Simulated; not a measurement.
**Ba3PbO: a listed cell, distorted in several ways**

A set of self-consistent runs on Ba3PbO under moves of single atoms, distortions that keep the symmetry, to map its energy surface near the listed cell.

Computed with an electronic-structure code (DFT PBE, scalar-relativistic, plane waves, PAW, unless a step's input says otherwise).

## Step 1: Starting point

It takes space group Pm-3m (No. 221, cubic). The conventional cell has a = 5.459 Å, b = 5.459 Å, c = 5.459 Å, α = 90.00°, β = 90.00°, γ = 90.00°. Ba (site symmetry 4/mmm) has 2 O at 2.73 Å as nearest neighbours. Pb (site symmetry m-3m) is surrounded by 12 Ba at 3.86 Å. O (site symmetry m-3m) has 6 Ba at 2.73 Å as nearest neighbours.

Coordinates:

```
Ba Pb O
1.0
     5.45900    0.00000    0.00000
     0.00000    5.45900    0.00000
     0.00000    0.00000    5.45900
Ba Pb O
3 1 1
Direct
  0.00000 0.50000 0.50000
  0.50000 0.00000 0.50000
  0.50000 0.50000 0.00000
  0.00000 0.00000 0.00000
  0.50000 0.50000 0.50000
```

The structure comes from the Crystallography Open Database.

## Step 2: Quick check of gap, pressure and forces

File input.yaml:

```yaml
crystal:
  lattice:
    - [5.459, 0.0, 0.0]
    - [0.0, 5.459, 0.0]
    - [0.0, 0.0, 5.459]
  atoms:
    - { symbol: Ba, position: [0.0, 0.5, 0.5] }
    - { symbol: Ba, position: [0.5, 0.0, 0.5] }
    - { symbol: Ba, position: [0.5, 0.5, 0.0] }
    - { symbol: Pb, position: [0.0, 0.0, 0.0] }
    - { symbol: O, position: [0.5, 0.5, 0.5] }
basis:
  ecutwfc: 420
kpoints:
  mp_grid: { grid: [4, 4, 4] }
hamiltonian:
  xc: pbe
scf:
  occupations: { method: gaussian, width: 0.1 }
output:
  forces: true
  stress: true
  eigenvalues: true
```

The run is started by

```sh
dft run input.yaml --threads 1 --pin off --max-ram 1331MiB --backend cpu --events-out ev --progress --plain --runs-dir out
```

Standard output (excerpt; [...] marks lines left out):

```text
Warning: RAYON_NUM_THREADS=1 ignored (pool sized by the plan → 1); use --threads N
[...]
Pseudopotentials: kind: paw
Pseudopotential: Ba, paw, valence charge 10, recommended cutoff 420 eV (normal), Ba.paw
Pseudopotential: Pb, paw, valence charge 14, recommended cutoff 420 eV (normal), Pb.paw
Pseudopotential: O, paw, valence charge 6, recommended cutoff 420 eV (normal), O.paw
Functional definition: PBE
[...]
Crystal: 5 atoms, lattice volume = 162.682 Å³
Basis set: ecut = 420 eV, 3191 PW (Γ), exchange–correlation on 80×80×80 points (8 copies of the dense FFT grid, shifted against one another)
Bands: 30, of which v1, the nominal top of the filled ones, is band 25 counted from 1 (24 counted from 0)
Symmetry: 48 space group operations
Space group: Pm-3m (ITA 221), of the structure as read, at distance tolerance 5.5e-5 Å
k-points: 10 of 64
[...]
SCF iter   1: F=—  HF=-30326.901918 eV  |F-HF|=—  |Δ(HF+E_count)|=         —  Δρ=1.13e-3  dr2=7.39e-3  ethr=1.77e-3  ⟨swp⟩=9.3  Hψ=1726  notcnv=0
[...]
SCF iter   6: F=-30326.900810 eV  HF=-30326.900810 eV  |F-HF|=2.73e-8  |Δ(HF+E_count)|=   8.51e-7  Δρ=5.19e-6  dr2=5.37e-8  ethr=2.00e-10  ⟨swp⟩=7.6  Hψ=1833  notcnv=0
[...]
SCF converged after 6 iterations
Free energy (F): -30326.900810 eV
[...]
E sigma→0 (E₀):  -30326.899535 eV
Entropy (-TS):   -0.002551 eV (-0.510 meV/atom)
Fermi energy:    9.683883 eV
[...]
--- Forces (eV/Å), atoms counted from 1 ---
  atom   1  Ba     0.00000000     0.00000000    -0.00000000
  atom   2  Ba     0.00000000    -0.00000000     0.00000000
  atom   3  Ba     0.00000000     0.00000000    -0.00000000
  atom   4  Pb    -0.00000000     0.00000000     0.00000000
  atom   5  O      0.00000000    -0.00000000     0.00000000
[...]
--- Stress (GPa, compression-positive) ---
        1.146940       0.000000       0.000000
        0.000000       1.146940       0.000000
        0.000000       0.000000       1.146940
  P = ⅓ Tr σ = 1.1469 GPa (11.469 kbar)
--- Band table (eV; the first three rows and the last of 10) ---
[...]
```

Run time: 5.6 s. Hardware: 1 thread of an x86-64 CPU, shared host; peak memory 0.43 GiB.

Read-out: pressure 1.1 GPa, largest force 0.00 eV/Å, gap on this mesh none (metal). The gap decides the next run's mesh: 8×8×8 points.

## Step 3: The listed cell as it stands

Edit input.yaml of step 2 so:

```diff
@@ -14,3 +14,3 @@
 kpoints:
-  mp_grid: { grid: [4, 4, 4] }
+  mp_grid: { grid: [8, 8, 8] }
 hamiltonian:
@@ -23 +23,2 @@
   eigenvalues: true
+  populations: true
```

The run is started by

```sh
dft run input.yaml --threads 1 --pin off --max-ram 1331MiB --backend cpu --events-out ev --progress --plain --runs-dir out
```

Standard output (excerpt; [...] marks lines left out):

```text
Warning: RAYON_NUM_THREADS=1 ignored (pool sized by the plan → 1); use --threads N
[...]
Pseudopotentials: kind: paw
Pseudopotential: Ba, paw, valence charge 10, recommended cutoff 420 eV (normal), Ba.paw
Pseudopotential: Pb, paw, valence charge 14, recommended cutoff 420 eV (normal), Pb.paw
Pseudopotential: O, paw, valence charge 6, recommended cutoff 420 eV (normal), O.paw
Functional definition: PBE
[...]
Crystal: 5 atoms, lattice volume = 162.682 Å³
Basis set: ecut = 420 eV, 3191 PW (Γ), exchange–correlation on 80×80×80 points (8 copies of the dense FFT grid, shifted against one another)
Bands: 30, of which v1, the nominal top of the filled ones, is band 25 counted from 1 (24 counted from 0)
Symmetry: 48 space group operations
Space group: Pm-3m (ITA 221), of the structure as read, at distance tolerance 5.5e-5 Å
k-points: 35 of 512
[...]
SCF converged after 7 iterations
Free energy (F): -30326.918421 eV
[...]
E sigma→0 (E₀):  -30326.917260 eV
Entropy (-TS):   -0.002323 eV (-0.465 meV/atom)
Fermi energy:    9.555245 eV
[...]
--- Forces (eV/Å), atoms counted from 1 ---
  atom   1  Ba     0.00000000     0.00000000    -0.00000000
  atom   2  Ba    -0.00000000    -0.00000000    -0.00000000
  atom   3  Ba     0.00000000     0.00000000    -0.00000000
  atom   4  Pb    -0.00000000    -0.00000000    -0.00000000
  atom   5  O      0.00000000     0.00000000     0.00000000
[...]
--- Stress (GPa, compression-positive) ---
        1.200403       0.000000       0.000000
       -0.000000       1.200403      -0.000000
        0.000000       0.000000       1.200403
  P = ⅓ Tr σ = 1.2004 GPa (12.004 kbar)
--- Band table (eV; the first three rows and the last of 35) ---
[...]
--- Löwdin populations: 5 sites ---
  site symbol       q [e]
     0     Ba      8.4600
     1     Ba      8.4600
     2     Ba      8.4600
     3     Pb     15.9896
     4      O      7.3652
  spilling = 0.025306 (of n_electrons = 50.000000)
```

Wall time 21 s (1 thread of an x86-64 CPU, shared host); peak memory 0.52 GiB.

By site:

```csv
atom,Löwdin electrons
Ba1,8.46
Ba2,8.46
Ba3,8.46
Pb4,15.99
O5,7.37
```

The Löwdin counts miss 1.27 of the 50 electrons, which the atomic orbitals do not span, so they are no charges.

## Step 4: Variant: mp_grid.grid [6, 6, 6]

Edit input.yaml of step 3 so:

```diff
@@ -14,3 +14,3 @@
 kpoints:
-  mp_grid: { grid: [8, 8, 8] }
+  mp_grid: { grid: [6, 6, 6] }
 hamiltonian:
@@ -21,4 +21,3 @@
   forces: true
+  eigenvalues: true
   stress: true
-  eigenvalues: true
-  populations: true
```

The run is started by

```sh
dft run input.yaml --threads 1 --pin off --max-ram 1331MiB --backend cpu --events-out ev --progress --plain --runs-dir out
```

Standard output (excerpt; [...] marks lines left out):

```text
Warning: RAYON_NUM_THREADS=1 ignored (pool sized by the plan → 1); use --threads N
[...]
Pseudopotentials: kind: paw
Pseudopotential: Ba, paw, valence charge 10, recommended cutoff 420 eV (normal), Ba.paw
Pseudopotential: Pb, paw, valence charge 14, recommended cutoff 420 eV (normal), Pb.paw
Pseudopotential: O, paw, valence charge 6, recommended cutoff 420 eV (normal), O.paw
Functional definition: PBE
[...]
Crystal: 5 atoms, lattice volume = 162.682 Å³
Basis set: ecut = 420 eV, 3191 PW (Γ), exchange–correlation on 80×80×80 points (8 copies of the dense FFT grid, shifted against one another)
Bands: 30, of which v1, the nominal top of the filled ones, is band 25 counted from 1 (24 counted from 0)
Symmetry: 48 space group operations
Space group: Pm-3m (ITA 221), of the structure as read, at distance tolerance 5.5e-5 Å
k-points: 20 of 216
[...]
SCF iter   1: F=—  HF=-30326.918009 eV  |F-HF|=—  |Δ(HF+E_count)|=         —  Δρ=1.25e-3  dr2=1.06e-2  ethr=1.77e-3  ⟨swp⟩=9.7  Hψ=3524  notcnv=0
[...]
SCF iter   7: F=-30326.915965 eV  HF=-30326.915965 eV  |F-HF|=2.36e-9  |Δ(HF+E_count)|=   1.23e-7  Δρ=1.80e-6  dr2=8.31e-9  ethr=2.00e-10  ⟨swp⟩=9.6  Hψ=3097  notcnv=0
[...]
SCF converged after 7 iterations
Free energy (F): -30326.915965 eV
[...]
E sigma→0 (E₀):  -30326.915220 eV
Entropy (-TS):   -0.001490 eV (-0.298 meV/atom)
Fermi energy:    9.582371 eV
[...]
--- Forces (eV/Å), atoms counted from 1 ---
  atom   1  Ba     0.00000000    -0.00000000    -0.00000000
  atom   2  Ba     0.00000000    -0.00000000     0.00000000
  atom   3  Ba     0.00000000     0.00000000     0.00000000
  atom   4  Pb    -0.00000000     0.00000000    -0.00000000
  atom   5  O      0.00000000    -0.00000000    -0.00000000
[...]
--- Stress (GPa, compression-positive) ---
        1.194351      -0.000000      -0.000000
        0.000000       1.194351      -0.000000
        0.000000       0.000000       1.194351
  P = ⅓ Tr σ = 1.1944 GPa (11.944 kbar)
--- Band table (eV; the first three rows and the last of 20) ---
[...]
```

It took 11 s on 1 thread of an x86-64 CPU, shared host; peak memory 0.48 GiB.

```csv
run,ending,energy change,pressure (GPa),gap (eV),force (eV/Å),cycles,time
step 3,converged,0,1.2,0.00,0.00,7,21 s
variant,converged,+0.5 meV/atom,1.2,0.00,0.00,7,11 s
```

Changing the k-point mesh hardly moves the energy: +0.5 meV/atom. Cost: 11 s against 21 s.

## Step 5: A distortion that keeps the symmetry

What differs from the listed cell: strain xx, yy, zz, yz, xz, xy = -1.7, -1.7, -1.7, +0.0, +0.0, +0.0 %.

Edit input.yaml of step 3 so:

```diff
@@ -2,5 +2,5 @@
   lattice:
-    - [5.459, 0.0, 0.0]
-    - [0.0, 5.459, 0.0]
-    - [0.0, 0.0, 5.459]
+    - [5.36734339, 0.0, 0.0]
+    - [0.0, 5.36734339, 0.0]
+    - [0.0, 0.0, 5.36734339]
   atoms:
@@ -23,2 +23 @@
   eigenvalues: true
-  populations: true
```

The run is started by

```sh
dft run input.yaml --threads 1 --pin off --max-ram 1331MiB --backend cpu --events-out ev --progress --plain --runs-dir out
```

Standard output (excerpt; [...] marks lines left out):

```text
Warning: RAYON_NUM_THREADS=1 ignored (pool sized by the plan → 1); use --threads N
[...]
Pseudopotentials: kind: paw
Pseudopotential: Ba, paw, valence charge 10, recommended cutoff 420 eV (normal), Ba.paw
Pseudopotential: Pb, paw, valence charge 14, recommended cutoff 420 eV (normal), Pb.paw
Pseudopotential: O, paw, valence charge 6, recommended cutoff 420 eV (normal), O.paw
Functional definition: PBE
[...]
Crystal: 5 atoms, lattice volume = 154.624 Å³
Basis set: ecut = 420 eV, 2969 PW (Γ), exchange–correlation on 72×72×72 points (8 copies of the dense FFT grid, shifted against one another)
Bands: 30, of which v1, the nominal top of the filled ones, is band 25 counted from 1 (24 counted from 0)
Symmetry: 48 space group operations
Space group: Pm-3m (ITA 221), of the structure as read, at distance tolerance 5.4e-5 Å
k-points: 35 of 512
[...]
SCF iter   1: F=—  HF=-30326.806519 eV  |F-HF|=—  |Δ(HF+E_count)|=         —  Δρ=1.34e-3  dr2=1.24e-2  ethr=1.77e-3  ⟨swp⟩=9.0  Hψ=6004  notcnv=0
[...]
SCF iter   7: F=-30326.803605 eV  HF=-30326.803605 eV  |F-HF|=7.39e-10  |Δ(HF+E_count)|=   2.11e-7  Δρ=2.35e-6  dr2=1.07e-8  ethr=2.00e-10  ⟨swp⟩=9.8  Hψ=5651  notcnv=0
[...]
SCF converged after 7 iterations
Free energy (F): -30326.803605 eV
[...]
E sigma→0 (E₀):  -30326.802150 eV
Entropy (-TS):   -0.002910 eV (-0.582 meV/atom)
Fermi energy:    10.124887 eV
[...]
--- Forces (eV/Å), atoms counted from 1 ---
  atom   1  Ba     0.00000000    -0.00000000     0.00000000
  atom   2  Ba     0.00000000    -0.00000000    -0.00000000
  atom   3  Ba     0.00000000     0.00000000    -0.00000000
  atom   4  Pb     0.00000000     0.00000000    -0.00000000
  atom   5  O      0.00000000     0.00000000     0.00000000
[...]
--- Stress (GPa, compression-positive) ---
        3.463736       0.000000       0.000000
       -0.000000       3.463736       0.000000
        0.000000       0.000000       3.463736
  P = ⅓ Tr σ = 3.4637 GPa (34.637 kbar)
--- Band table (eV; the first three rows and the last of 35) ---
[...]
```

Wall time 24 s (1 thread of an x86-64 CPU, shared host); peak memory 0.51 GiB.

## Step 6: The same system, input altered

Edit input.yaml of step 5 so:

```diff
@@ -17,7 +17,9 @@
   xc: pbe
+  hubbard: { sites: [{ species: Ba, l: p, u_eff: 40.0 }] }
 scf:
   occupations: { method: gaussian, width: 0.1 }
+  max_iter: 50
 output:
   forces: true
+  eigenvalues: true
   stress: true
-  eigenvalues: true
```

The run is started by

```sh
dft run input.yaml --threads 1 --pin off --max-ram 1331MiB --backend cpu --events-out ev --progress --plain --runs-dir out
```

Standard output (excerpt; [...] marks lines left out):

```text
Warning: RAYON_NUM_THREADS=1 ignored (pool sized by the plan → 1); use --threads N
Ba: projections on atomic orbitals take those of the free atom [Kr 4d10] 5s2 5p6 6s2, of charge +0.00 (hamiltonian.pseudopotentials.projection_atoms); the dataset's partial waves leave at most 9.7e-6 of an orbital's norm unspanned inside its sphere
Ba: the file doesn't list 6p, so it is added from the neutral free atom; the dataset's partial waves leave at most 9.7e-6 of an orbital's norm unspanned inside its sphere
Pb: projections on atomic orbitals take those of the free atom [Xe 4f14] 5d10 6s2 6p2, of charge +0.00 (hamiltonian.pseudopotentials.projection_atoms); the dataset's partial waves leave at most 2.1e-5 of an orbital's norm unspanned inside its sphere
[...]
SCF iter  10: F=-30300.555380 eV  HF=-30300.555380 eV  |F-HF|=5.21e-9  |Δ(HF+E_count)|=   1.81e-8  Δρ=2.04e-6  dr2=1.47e-8  ethr=2.00e-10  ⟨swp⟩=13.1  Hψ=6607  notcnv=0
[...]
SCF converged after 10 iterations
Free energy (F): -30300.555380 eV
[...]
E sigma→0 (E₀):  -30300.547448 eV
Entropy (-TS):   -0.015865 eV (-3.173 meV/atom)
Fermi energy:    11.353469 eV
[...]
--- Forces (eV/Å), atoms counted from 1 ---
  atom   1  Ba     0.00000000     0.00000000     0.00000000
  atom   2  Ba     0.00000000    -0.00000000     0.00000000
  atom   3  Ba     0.00000000    -0.00000000    -0.00000000
  atom   4  Pb    -0.00000000     0.00000000    -0.00000000
  atom   5  O      0.00000000    -0.00000000     0.00000000
[...]
--- Stress (GPa, compression-positive) ---
       15.740641       0.000000       0.000000
       -0.000000      15.740641       0.000000
        0.000000       0.000000      15.740641
  P = ⅓ Tr σ = 15.7406 GPa (157.406 kbar)
--- Band table (eV; the first three rows and the last of 35) ---
[...]
Occupation matrices written to <dir>
```

Run time: 54 s. Hardware: 1 thread of an x86-64 CPU, shared host; peak memory 0.62 GiB.

## Step 7: Checking the result

The program finished normally, with warnings (filled band counts differ across k points). Convergence says nothing about whether the input makes sense.

Look at the input: hamiltonian.hubbard.sites is [{species: Ba, l: p, u_eff: 40.0}]. The U is far outside the few eV that correlated shells need; it reshapes the shell's occupations.

To undo it: delete hamiltonian.hubbard.sites.

```csv
run,ending,energy change,pressure (GPa),gap (eV),force (eV/Å),cycles,time
step 5,converged,0,3.5,0.00,0.00,7,24 s
altered,converged,+5.25 eV/atom (U changed: no physical gain or loss),15.7,0.00,0.00,10,54 s
```

Changing the Hubbard U moves the energy by +5.25 eV/atom, and the pressure goes from 3.5 to 15.7 GPa. The U term adds an energy of its own, so the shift says nothing about which run is better. Cost: 10 SCF cycles against 7, 54 s against 24 s.

## Step 8: A change within the space group

What differs from the listed cell: strain xx, yy, zz, yz, xz, xy = +3.7, +3.7, +3.7, +0.0, +0.0, +0.0 %.

Edit input.yaml of step 5 so:

```diff
@@ -2,5 +2,5 @@
   lattice:
-    - [5.36734339, 0.0, 0.0]
-    - [0.0, 5.36734339, 0.0]
-    - [0.0, 0.0, 5.36734339]
+    - [5.6631666, 0.0, 0.0]
+    - [0.0, 5.6631666, 0.0]
+    - [0.0, 0.0, 5.6631666]
   atoms:
```

The run is started by

```sh
dft run input.yaml --threads 1 --pin off --max-ram 1331MiB --backend cpu --events-out ev --progress --plain --runs-dir out
```

Standard output (excerpt; [...] marks lines left out):

```text
Warning: RAYON_NUM_THREADS=1 ignored (pool sized by the plan → 1); use --threads N
[...]
Pseudopotentials: kind: paw
Pseudopotential: Ba, paw, valence charge 10, recommended cutoff 420 eV (normal), Ba.paw
Pseudopotential: Pb, paw, valence charge 14, recommended cutoff 420 eV (normal), Pb.paw
Pseudopotential: O, paw, valence charge 6, recommended cutoff 420 eV (normal), O.paw
Functional definition: PBE
[...]
Crystal: 5 atoms, lattice volume = 181.626 Å³
Basis set: ecut = 420 eV, 3575 PW (Γ), exchange–correlation on 80×80×80 points (8 copies of the dense FFT grid, shifted against one another)
Bands: 30, of which v1, the nominal top of the filled ones, is band 25 counted from 1 (24 counted from 0)
Symmetry: 48 space group operations
Space group: Pm-3m (ITA 221), of the structure as read, at distance tolerance 5.7e-5 Å
k-points: 35 of 512
[...]
SCF iter   1: F=—  HF=-30326.839346 eV  |F-HF|=—  |Δ(HF+E_count)|=         —  Δρ=2.77e-3  dr2=3.06e-2  ethr=1.77e-3  ⟨swp⟩=9.2  Hψ=5999  notcnv=0
[...]
SCF iter   7: F=-30326.833604 eV  HF=-30326.833604 eV  |F-HF|=5.25e-9  |Δ(HF+E_count)|=   3.42e-7  Δρ=4.69e-6  dr2=4.39e-8  ethr=2.00e-10  ⟨swp⟩=10.8  Hψ=5924  notcnv=0
[...]
SCF converged after 7 iterations
Free energy (F): -30326.833604 eV
[...]
E sigma→0 (E₀):  -30326.832551 eV
Entropy (-TS):   -0.002107 eV (-0.421 meV/atom)
Fermi energy:    8.414920 eV
[...]
--- Forces (eV/Å), atoms counted from 1 ---
  atom   1  Ba     0.00000000     0.00000000     0.00000000
  atom   2  Ba    -0.00000000    -0.00000000     0.00000000
  atom   3  Ba     0.00000000     0.00000000    -0.00000000
  atom   4  Pb    -0.00000000     0.00000000     0.00000000
  atom   5  O      0.00000000    -0.00000000     0.00000000
[...]
--- Stress (GPa, compression-positive) ---
       -2.279352       0.000000       0.000000
        0.000000      -2.279352       0.000000
        0.000000       0.000000      -2.279352
  P = ⅓ Tr σ = -2.2794 GPa (-22.794 kbar)
--- Band table (eV; the first three rows and the last of 35) ---
[...]
```

Wall time 45 s (1 thread of an x86-64 CPU, shared host); peak memory 0.54 GiB.

## Step 9: One atom moved

The change: atom 5 (O) moved by 0.38 Å.

File input.yaml:

```yaml
crystal:
  lattice:
    - [5.459, 0.0, 0.0]
    - [0.0, 5.459, 0.0]
    - [0.0, 0.0, 5.459]
  atoms:
    - { symbol: Ba, position: [0.0, 0.5, 0.5] }
    - { symbol: Ba, position: [0.5, 0.0, 0.5] }
    - { symbol: Ba, position: [0.5, 0.5, 0.0] }
    - { symbol: Pb, position: [0.0, 0.0, 0.0] }
    - { symbol: O, position: [0.5546473713, 0.4809965195, 0.4629675765] }
basis:
  ecutwfc: 420
kpoints:
  mp_grid: { grid: [6, 6, 6] }
hamiltonian:
  xc: pbe
scf:
  occupations: { method: gaussian, width: 0.1 }
output:
  forces: true
  stress: true
  eigenvalues: true
  populations: true
```

The run is started by

```sh
dft run input.yaml --threads 1 --pin off --max-ram 1331MiB --backend cpu --events-out ev --progress --plain --runs-dir out
```

Standard output (excerpt; [...] marks lines left out):

```text
Warning: RAYON_NUM_THREADS=1 ignored (pool sized by the plan → 1); use --threads N
[...]
Pseudopotentials: kind: paw
Pseudopotential: Ba, paw, valence charge 10, recommended cutoff 420 eV (normal), Ba.paw
Pseudopotential: Pb, paw, valence charge 14, recommended cutoff 420 eV (normal), Pb.paw
Pseudopotential: O, paw, valence charge 6, recommended cutoff 420 eV (normal), O.paw
Functional definition: PBE
[...]
Crystal: 5 atoms, lattice volume = 162.682 Å³
Basis set: ecut = 420 eV, 3191 PW (Γ), exchange–correlation on 80×80×80 points (8 copies of the dense FFT grid, shifted against one another)
Bands: 30, of which v1, the nominal top of the filled ones, is band 25 counted from 1 (24 counted from 0)
Symmetry: 1 space group operations
Space group: P1 (ITA 1), of the structure as read, at distance tolerance 5.5e-5 Å
k-points: 112 of 216 (time reversal used)
[...]
SCF converged after 7 iterations
Free energy (F): -30326.797373 eV
[...]
E sigma→0 (E₀):  -30326.796327 eV
Entropy (-TS):   -0.002093 eV (-0.419 meV/atom)
Fermi energy:    9.620594 eV
[...]
--- Forces (eV/Å), atoms counted from 1 ---
  atom   1  Ba     0.28436390    -0.03485812    -0.06783561
  atom   2  Ba     0.15304506    -0.02229001    -0.10440372
  atom   3  Ba     0.13580929    -0.04763301    -0.09781125
  atom   4  Pb     0.07299255    -0.02669984    -0.05078988
  atom   5  O     -0.64620330     0.13147686     0.32083596
[...]
--- Stress (GPa, compression-positive) ---
        2.189729      -0.040387      -0.056804
       -0.040387       1.234443       0.041083
       -0.056804       0.041083       1.570711
  P = ⅓ Tr σ = 1.6650 GPa (16.650 kbar)
--- Band table (eV; the first three rows and the last of 112) ---
[...]
--- Löwdin populations: 5 sites ---
  site symbol       q [e]
     0     Ba      8.4518
     1     Ba      8.4585
     2     Ba      8.4562
     3     Pb     15.9861
     4      O      7.3614
  spilling = 0.025719 (of n_electrons = 50.000000)
```

It took 3 min on 1 thread of an x86-64 CPU, shared host; peak memory 0.69 GiB.

Per atom:

```csv
atom,Löwdin electrons
Ba1,8.45
Ba2,8.46
Ba3,8.46
Pb4,15.99
O5,7.36
```

The Löwdin counts miss 1.29 of the 50 electrons, which the atomic orbitals do not span, so they are no charges.

Sizes of the forces (eV/Å): Ba1 0.29, Ba2 0.19, Ba3 0.17, Pb4 0.09, O5 0.73.

## Step 10: Results

```
step                                  case  energy (meV/atom)  pressure (GPa)  largest force (eV/Å)  gap on the mesh (eV)
                               listed cell                  0             1.2                  0.00                  0.00
   5  a distortion that keeps the symmetry              +23.0             3.5                  0.00                  0.00
   8       a change within the space group              +16.9            -2.3                  0.00                  0.00
   9                        one atom moved             +24.2*             1.7                  0.73                  0.00
```

Energies are counted from the listed cell, with the smearing taken to zero; a star marks another k mesh, which can shift energies by itself, so starred rows don't rank against the others. A gap of 0.00 means none on the mesh at this level.

At the listed geometry the pressure is 1.2 GPa and the largest force 0.00 eV/Å: not this functional's equilibrium. The comparable points lie above the listed cell. Among the distorted cells of the listed formula and level the largest force, 0.73 eV/Å, acts on O5 in step 9. The distorted cells of the listed formula and level show no gap on the mesh. The runs treat Pb without spin-orbit coupling.
